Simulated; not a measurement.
Molecular dynamics of LuAgSe2

input.yaml

```yaml
accuracy: low
crystal:
  lattice:
    - [-4.179733, -6.866168, 0.0]
    - [4.179733, -6.866168, 0.0]
    - [0.0, 0.0, 13.663941]
  atoms:
    - { symbol: Lu, position: [0.0080078, 0.2812054, 0.6290751] }
    - { symbol: Lu, position: [0.7187946, 0.4919922, 0.3709249] }
    - { symbol: Lu, position: [0.0312054, 0.7580078, 0.8709249] }
    - { symbol: Lu, position: [0.2419922, 0.4687946, 0.1290751] }
    - { symbol: Ag, position: [0.891182, 0.3988055, 0.8769036] }
    - { symbol: Ag, position: [0.1011945, 0.108818, 0.1230964] }
    - { symbol: Ag, position: [0.1488055, 0.641182, 0.6230964] }
    - { symbol: Ag, position: [0.858818, 0.8511945, 0.3769036] }
    - { symbol: Se, position: [0.6551402, 0.4292886, 0.7257963] }
    - { symbol: Se, position: [0.0707114, 0.3448598, 0.2742037] }
    - { symbol: Se, position: [0.1792886, 0.4051402, 0.7742037] }
    - { symbol: Se, position: [0.0948598, 0.8207114, 0.2257963] }
    - { symbol: Se, position: [0.8562054, 0.6256289, 0.5280614] }
    - { symbol: Se, position: [0.8743711, 0.1437946, 0.4719386] }
    - { symbol: Se, position: [0.3756289, 0.6062054, 0.9719386] }
    - { symbol: Se, position: [0.8937946, 0.6243711, 0.0280614] }
    - { symbol: Lu, position: [0.5080078, 0.7812054, 0.6290751] }
    - { symbol: Lu, position: [0.2187946, 0.9919922, 0.3709249] }
    - { symbol: Lu, position: [0.5312054, 0.2580078, 0.8709249] }
    - { symbol: Lu, position: [0.7419922, 0.9687946, 0.1290751] }
    - { symbol: Ag, position: [0.391182, 0.8988055, 0.8769036] }
    - { symbol: Ag, position: [0.6011945, 0.608818, 0.1230964] }
    - { symbol: Ag, position: [0.6488055, 0.141182, 0.6230964] }
    - { symbol: Ag, position: [0.358818, 0.3511945, 0.3769036] }
    - { symbol: Se, position: [0.1551402, 0.9292886, 0.7257963] }
    - { symbol: Se, position: [0.5707114, 0.8448598, 0.2742037] }
    - { symbol: Se, position: [0.6792886, 0.9051402, 0.7742037] }
    - { symbol: Se, position: [0.5948598, 0.3207114, 0.2257963] }
    - { symbol: Se, position: [0.3562054, 0.1256289, 0.5280614] }
    - { symbol: Se, position: [0.3743711, 0.6437946, 0.4719386] }
    - { symbol: Se, position: [0.8756289, 0.1062054, 0.9719386] }
    - { symbol: Se, position: [0.3937946, 0.1243711, 0.0280614] }
basis:
  ecutwfc: 420.0
kpoints:
  mp_grid: { grid: [1, 1, 1] }
hamiltonian:
  xc: pbe
scf:
  occupations: { method: fermi_dirac, width: 0.05 }
  lower_state_search: "off"
md:
  timestep: 4.5
  n_steps: 160
  ensemble: nvt_nose_hoover
  temperature: 1500.0
  initial_velocities: maxwell_boltzmann
  seed: 772073
  nose_hoover: { tau: 50.0, chain_length: 5 }
```

Launched with:

```bash
$ dft run input.yaml --threads 4 --pin off --max-ram 10240MiB --backend cpu --events-out ev --progress --plain --runs-dir out
```

It starts from an unrelaxed structure (largest force component 0.43 eV/Å).

Output, in part (step lines):

```
md step     0: t =     0.00 fs  T =  1500.0 K  F+E_penalty+E_count = -266119.06944470 eV  E_kin = 6.010590 eV  conserved = -266113.05885475 eV  (12 SCF iters)
md step     1: t =     4.50 fs  T =  1487.6 K  F+E_penalty+E_count = -266119.01965624 eV  E_kin = 5.960998 eV  conserved = -266113.05875852 eV  (10 SCF iters)
md step     2: t =     9.00 fs  T =  1456.3 K  F+E_penalty+E_count = -266118.89289316 eV  E_kin = 5.835604 eV  conserved = -266113.05842748 eV  (10 SCF iters)
md step     3: t =    13.50 fs  T =  1408.0 K  F+E_penalty+E_count = -266118.69481278 eV  E_kin = 5.641967 eV  conserved = -266113.05786227 eV  (11 SCF iters)
md step     4: t =    18.00 fs  T =  1345.7 K  F+E_penalty+E_count = -266118.43496421 eV  E_kin = 5.392377 eV  conserved = -266113.05705987 eV  (10 SCF iters)
md step     5: t =    22.50 fs  T =  1273.6 K  F+E_penalty+E_count = -266118.12660683 eV  E_kin = 5.103285 eV  conserved = -266113.05603036 eV  (6 SCF iters)
md step     6: t =    27.00 fs  T =  1196.5 K  F+E_penalty+E_count = -266117.78632786 eV  E_kin = 4.794538 eV  conserved = -266113.05481183 eV  (5 SCF iters)
md step     7: t =    31.50 fs  T =  1120.1 K  F+E_penalty+E_count = -266117.43332144 eV  E_kin = 4.488394 eV  conserved = -266113.05347839 eV  (4 SCF iters)
[... lines left out ...]
```

The steps, from the saved trajectory:

```
time (fs)  T (K)  potential energy less start (eV)  conserved less start (meV/atom)
        0   1500                             0.000                             0.00
     22.5   1274                             0.943                             0.09
       45    952                             2.568                             0.28
     67.5   1080                             2.986                             0.21
       90   1316                             2.857                             0.10
    112.5   1306                             3.359                             0.24
      135   1408                             3.492                             0.11
    157.5   1390                             4.161                             0.24
      180   1406                             4.680                             0.28
    202.5   1552                             4.649                             0.27
      225   1667                             4.521                             0.25
    247.5   1690                             4.431                             0.28
      270   1661                             4.239                             0.21
    292.5   1526                             4.340                             0.23
      315   1407                             4.512                             0.23
    337.5   1356                             4.646                             0.22
      360   1343                             4.823                             0.28
    382.5   1508                             4.431                             0.30
      405   1792                             3.477                             0.15
    427.5   1675                             3.656                             0.11
      450   1305                             4.695                             0.34
    472.5   1332                             4.420                             0.21
      495   1523                             3.720                             0.20
    517.5   1646                             3.298                             0.07
      540   1429                             4.049                             0.27
    562.5   1368                             4.142                             0.25
      585   1503                             3.549                             0.09
    607.5   1404                             3.915                             0.18
      630   1327                             4.343                             0.31
    652.5   1623                             3.634                             0.14
      675   1805                             3.491                             0.18
    697.5   1679                             4.213                             0.28
      720   1537                             4.665                             0.27
```

The run went to its last step. The conserved energy stayed within 0.35 meV per atom of its start (net change 0.27 meV per atom), so the integration is sound. A run of 0.72 ps of so small a system gives no equilibrium averages. Limits of this set-up: coarse k mesh, low accuracy level.

Mean squared displacements from the first frame to the last, about the centre of mass: Lu 0.29 Å², Ag 7.39 Å², Se 0.71 Å².

Last frame:

```xyz
32
Lattice="-4.1797 -6.8662 0.0000 4.1797 -6.8662 0.0000 0.0000 0.0000 13.6639" Properties=species:S:1:pos:R:3
Lu 1.115 -2.174 8.690
Lu -1.004 -8.464 4.557
Lu 3.425 -4.880 12.558
Lu 0.613 -5.215 1.795
Ag 0.053 -8.915 12.668
Ag -2.893 -1.979 2.355
Ag 1.880 -4.797 9.712
Ag 3.102 -11.685 5.447
Se -0.950 -7.407 9.426
Se 1.176 -3.058 4.072
Se 0.993 -2.957 11.351
Se 2.840 -6.946 2.690
Se -1.385 -10.092 6.946
Se -3.365 -7.190 6.159
Se 1.159 -6.550 13.003
Se -1.439 -10.372 0.919
Lu 1.121 -8.842 8.188
Lu 3.140 -8.403 4.967
Lu -0.852 -5.148 11.383
Lu 1.005 -11.924 2.270
Ag 2.840 -7.537 11.307
Ag -3.820 -8.867 1.538
Ag -3.791 -4.861 7.496
Ag 3.266 -4.816 4.664
Se 3.365 -7.149 8.824
Se 1.280 -10.384 4.297
Se 0.882 -10.482 10.754
Se -1.018 -7.534 2.080
Se -1.071 -4.135 8.420
Se 0.796 -7.118 6.291
Se -3.069 -6.723 13.067
Se -1.514 -3.507 0.843
```

Time of the run: 19 min on 4 threads of Arm Neoverse V2, with other jobs on the host, peak memory 1.3 GiB.
